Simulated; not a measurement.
# CH8AlNO3: single points with varied inputs, part 2 of 2

Gaussian basis; the settings change from run to run. The steps go on from the part before.

### 8 B3LYP5/cc-pVDZ

Contents of in.yaml:

```yaml
crystal:
  periodic: [false, false, false]
  atoms:
    - {symbol: C, position_ang: [0.239115, -1.648039, 0.834637]}
    - {symbol: N, position_ang: [0.923475, -0.478909, 0.259809]}
    - {symbol: Al, position_ang: [-0.333433, 0.903066, -0.464249]}
    - {symbol: O, position_ang: [-1.014404, 1.446653, 1.023086]}
    - {symbol: O, position_ang: [0.797015, 1.933211, -1.257477]}
    - {symbol: O, position_ang: [-1.330176, -0.079750, -1.471218]}
    - {symbol: H, position_ang: [0.942404, -2.396480, 1.205181]}
    - {symbol: H, position_ang: [-0.398612, -2.083589, 0.066787]}
    - {symbol: H, position_ang: [-0.393871, -1.304609, 1.651813]}
    - {symbol: H, position_ang: [1.545049, -0.758268, -0.493050]}
    - {symbol: H, position_ang: [1.504017, -0.026751, 0.959816]}
    - {symbol: H, position_ang: [-1.960756, 1.496917, 1.137098]}
    - {symbol: H, position_ang: [0.867045, 2.854956, -1.019480]}
    - {symbol: H, position_ang: [-1.399768, 0.112393, -2.403952]}
basis:
  gaussian: {orbitals: cc-pVDZ}
hamiltonian: {xc: {name: B3LYP5}}
```

Run with:

```console
dft run in.yaml --threads 4 --pin off --events-out ev --progress --plain --max-ram 11315MiB
```

What it wrote:

```text
Functional definition: B3LYP5
  name "B3LYP5"
  cite "Stephens, Devlin, Chabalowski & Frisch, J. Phys. Chem. 98, 11623 (1994) doi:10.1021/j100096a001"
  cite "Becke, Phys. Rev. A 38, 3098 (1988) doi:10.1103/PhysRevA.38.3098"
  cite "Lee, Yang & Parr, Phys. Rev. B 37, 785 (1988) doi:10.1103/PhysRevB.37.785"
  cite "Vosko, Wilk & Nusair, Can. J. Phys. 58, 1200 (1980) doi:10.1139/p80-159"
  parameter a0 = 0.2
  parameter ax = 0.72
  parameter ac = 0.81
  exchange = (1 - a0 - ax)*slater_x + ax*b88_x + a0*exact_x
  correlation = (1 - ac)*vwn5_c + ac*lyp_c
1516 factors; their error is unknown
mean field evaluation 1: about -15377.4919 eV, gradient 1.0e2 eV
mean field evaluation 2: about -15350.0828 eV, gradient 1.6e2 eV
mean field evaluation 4: about -15395.5499 eV, gradient 6.3e0 eV
mean field evaluation 8: about -15395.6350 eV, gradient 5.7e-2 eV
mean field evaluation 16: about -15395.6539 eV, gradient 5.1e-5 eV
mean field -15395.65387995 eV, -565.7798445392 hartree, gradient 5.1e-5 eV, S^2 0.000000; 0 other end points of the search recorded, 0 dependent functions left out
reference -15395.65416204 eV, -565.7798549057 hartree; 29, 29 occupied and 99, 99 virtual orbitals, 1516 factors
Total energy: -15395.65416204 eV, -565.7798549057 hartree
```

Run time: 1.1 s. Hardware: 4 threads of Intel Xeon Platinum 8488C, shared host; peak memory 0.29 GiB.

### 9 wPBEh/cc-pVDZ

This run has multiplicity 3, relativity set to none.

Changes to in.yaml since step 8:

```diff
@@ -19,2 +19,4 @@
   gaussian: {orbitals: cc-pVDZ}
-hamiltonian: {xc: {name: B3LYP5}}
+magnetization: {spin_polarized: true, initial_magnetization: 2}
+hamiltonian: {xc: {name: wPBEh}, pseudopotentials: {relativity: none}}
+output: {forces: true}
```

Launched as before.

What it wrote:

```text
Functional definition: wPBEh
  name "wPBEh"
  cite "Heyd, Scuseria & Ernzerhof, J. Chem. Phys. 118, 8207 (2003) doi:10.1063/1.1564060"
  cite "Krukau, Vydrov, Izmaylov & Scuseria, J. Chem. Phys. 125, 224106 (2006) doi:10.1063/1.2404663"
  cite "Heyd & Scuseria, J. Chem. Phys. 120, 7274 (2004) doi:10.1063/1.1668634"
  cite "Ernzerhof & Perdew, J. Chem. Phys. 109, 3313 (1998) doi:10.1063/1.476928"
  cite "Perdew, Burke & Ernzerhof, Phys. Rev. Lett. 77, 3865 (1996) doi:10.1103/PhysRevLett.77.3865"
  parent pbe
  parameter a = 0.25
  parameter omega = 0.11/bohr
  exchange = wpbe_x - a*pbe_x_sr(omega) + a*exact_x_sr(omega)
  correlation = pbe_c
1175 factors; integrals over basis functions are off by at most 1.4e-3 eV
115 factors; integrals over basis functions are off by at most 2.6e-7 eV
mean field evaluation 1: about -15367.8990 eV, gradient 6.1e1 eV
mean field evaluation 2: about -15344.5129 eV, gradient 9.7e1 eV
mean field evaluation 4: about -15378.4579 eV, gradient 2.7e1 eV
mean field evaluation 8: about -15382.1657 eV, gradient 1.4e0 eV
mean field evaluation 16: about -15382.4912 eV, gradient 1.9e-1 eV
mean field evaluation 32: about -15382.4916 eV, gradient 1.3e-3 eV
mean field evaluation 64: about -15382.3445 eV, gradient 5.2e0 eV
mean field evaluation 96: about -15382.4486 eV, gradient 1.4e0 eV
mean field -15382.49156449 eV, -565.2961383677 hartree, gradient 9.5e-6 eV, S^2 2.007009; 9 other end points of the search recorded, 0 dependent functions left out
the calculation of the forces begins
reference -15382.49161248 eV, -565.2961401312 hartree; 30, 28 occupied and 98, 100 virtual orbitals, 1175 factors
Total energy: -15382.49161248 eV, -565.2961401312 hartree
Atom 0 at     0.239115    -1.648039     0.834637 Å, force    -0.177977    -0.084585     0.024766 eV/Å
Atom 1 at     0.923475    -0.478909     0.259809 Å, force    -0.636671    -0.259717     0.114009 eV/Å
Atom 2 at    -0.333433     0.903066    -0.464249 Å, force    -0.761242     0.244011    -0.192774 eV/Å
Atom 3 at    -1.014404     1.446653     1.023086 Å, force     0.709699    -0.085173     1.731779 eV/Å
Atom 4 at     0.797015     1.933211    -1.257477 Å, force     1.899128    -0.551425    -1.014666 eV/Å
Atom 5 at    -1.330176    -0.079750    -1.471218 Å, force    -0.369257    -1.577265     0.141320 eV/Å
Atom 6 at     0.942404    -2.396480     1.205181 Å, force     0.309179    -0.130601     0.052946 eV/Å
Atom 7 at    -0.398612    -2.083589     0.066787 Å, force    -0.170416    -0.121871    -0.251170 eV/Å
Atom 8 at    -0.393871    -1.304609     1.651813 Å, force    -0.170094     0.133704     0.249888 eV/Å
Atom 9 at     1.545049    -0.758268    -0.493050 Å, force     0.524667    -0.214862    -0.678972 eV/Å
Atom 10 at     1.504017    -0.026751     0.959816 Å, force     0.508740     0.455867     0.600509 eV/Å
Atom 11 at    -1.960756     1.496917     1.137098 Å, force    -1.204296     0.322196     0.033011 eV/Å
Atom 12 at     0.867045     2.854956    -1.019480 Å, force    -0.134704     1.525397     0.170375 eV/Å
Atom 13 at    -1.399768     0.112393    -2.403952 Å, force    -0.326757     0.344322    -0.981020 eV/Å
Dipole moment:     0.317936    -0.484469     0.233996 e Å
```

Wall time 17 s (4 threads of Intel Xeon Platinum 8488C, shared host); peak memory 0.53 GiB.

Largest force 2.223 eV/Å, dipole 3.00 D, ⟨S²⟩ 2.007.

### 10 r2SCAN/aug-cc-pVDZ

This run has atoms shaken by 0.08 Å, a point charge of -1.00 e beside it.

Contents of in.yaml:

```yaml
crystal:
  periodic: [false, false, false]
  atoms:
    - {symbol: C, position_ang: [0.340161, -1.584910, 0.777673]}
    - {symbol: N, position_ang: [0.894988, -0.440768, 0.239349]}
    - {symbol: Al, position_ang: [-0.217336, 0.889683, -0.368180]}
    - {symbol: O, position_ang: [-1.088194, 1.483940, 1.022413]}
    - {symbol: O, position_ang: [0.839358, 2.030042, -1.238059]}
    - {symbol: O, position_ang: [-1.297233, 0.007704, -1.449383]}
    - {symbol: H, position_ang: [1.022034, -2.375593, 1.170521]}
    - {symbol: H, position_ang: [-0.203594, -2.027524, 0.153029]}
    - {symbol: H, position_ang: [-0.457379, -1.210203, 1.726891]}
    - {symbol: H, position_ang: [1.510435, -0.874105, -0.373581]}
    - {symbol: H, position_ang: [1.465620, -0.012460, 1.005983]}
    - {symbol: H, position_ang: [-2.012995, 1.339596, 1.089887]}
    - {symbol: H, position_ang: [0.848735, 2.892308, -0.963766]}
    - {symbol: H, position_ang: [-1.475785, 0.086120, -2.384056]}
basis:
  gaussian: {orbitals: aug-cc-pVDZ, point_charges: [{charge: -1.00, position_ang: [6.398, -0.266, -0.817]}]}
hamiltonian: {xc: {name: r2SCAN}}
```

Same command.

What it wrote:

```text
Functional definition: r2SCAN
  name "r2SCAN"
  cite "Furness, Kaplan, Ning, Perdew & Sun, J. Phys. Chem. Lett. 11, 8208 (2020) doi:10.1021/acs.jpclett.0c02405"
  cite "Furness, Kaplan, Ning, Perdew & Sun, J. Phys. Chem. Lett. 11, 9248 (2020) doi:10.1021/acs.jpclett.0c03077"
  parent r2scan
  parameter k0 = 0.174
  parameter k1 = 0.065
  parameter a1 = 4.9479
  exchange = r2scan_x(k0 = k0, k1 = k1, a1 = a1)
  correlation = r2scan_c
1825 factors; their error is unknown
mean field evaluation 1: about -15368.6277 eV, gradient 1.2e2 eV
mean field evaluation 2: about -15149.3073 eV, gradient 2.8e2 eV
mean field evaluation 4: about -15394.2578 eV, gradient 2.4e1 eV
mean field evaluation 8: about -15395.5051 eV, gradient 2.4e-1 eV
mean field evaluation 16: about -15395.4514 eV, gradient 1.5e-3 eV
mean field -15395.45143471 eV, -565.7724048139 hartree, gradient 4.8e-5 eV, S^2 0.000000; 0 other end points of the search recorded, 0 dependent functions left out
reference -15395.45145978 eV, -565.7724057351 hartree; 29, 29 occupied and 185, 185 virtual orbitals, 1825 factors
Total energy: -15395.45145978 eV, -565.7724057351 hartree
```

It took 3.4 s on 4 threads of Intel Xeon Platinum 8488C, shared host; peak memory 0.38 GiB.

### 11 The runs in one table

```
             level  charge  multiplicity               geometry  functions  energy (eV)   time
 CAM-B3LYP/cc-pVTZ       0             1                 shaken        296   -15396.606  4.7 s
 wPBEh/def2-mTZVPP       0             1                 shaken        177   -15390.403  4.2 s
     SVWN5/cc-pVDZ       1             2  relaxed, point charge        128   -15299.700  2.8 s
    wPBEh/def2-SVP       0             1                 shaken        128   -15377.936  3.7 s
 B2PLYP/def2-TZVPD       0             1                relaxed        309   -15396.274   23 s
B3LYP5/def2-mTZVPP       0             1                relaxed        177   -15399.848  2.7 s
    B3LYP5/cc-pVDZ       0             1                relaxed        128   -15395.654  1.1 s
     wPBEh/cc-pVDZ       0             3                relaxed        128   -15382.492   17 s
r2SCAN/aug-cc-pVDZ       0             1   shaken, point charge        214   -15395.451  3.4 s
```

### 12 Summary of results

This closing draws on all 2 parts.

| quantity | value |
| --- | --- |
| runs | 9 |
| quickest | B3LYP5/cc-pVDZ, 1.1 s |
| slowest | B2PLYP/def2-TZVPD, 23 s |
| spread of total energies, same state and geometry | 4.2 eV |

**Reading.** B2PLYP/def2-TZVPD took 20 times as long as B3LYP5/cc-pVDZ. The jobs differ in tasks and options as well as level. The totals spread over 4 eV; they can't be compared across methods or bases. At the PBE0-D4/def2-TZVP geometry and in the same state, the sound runs without point charges leave forces up to 0.38 eV/Å (B2PLYP/def2-TZVPD), against 31.1 eV/Å where the atoms were moved.
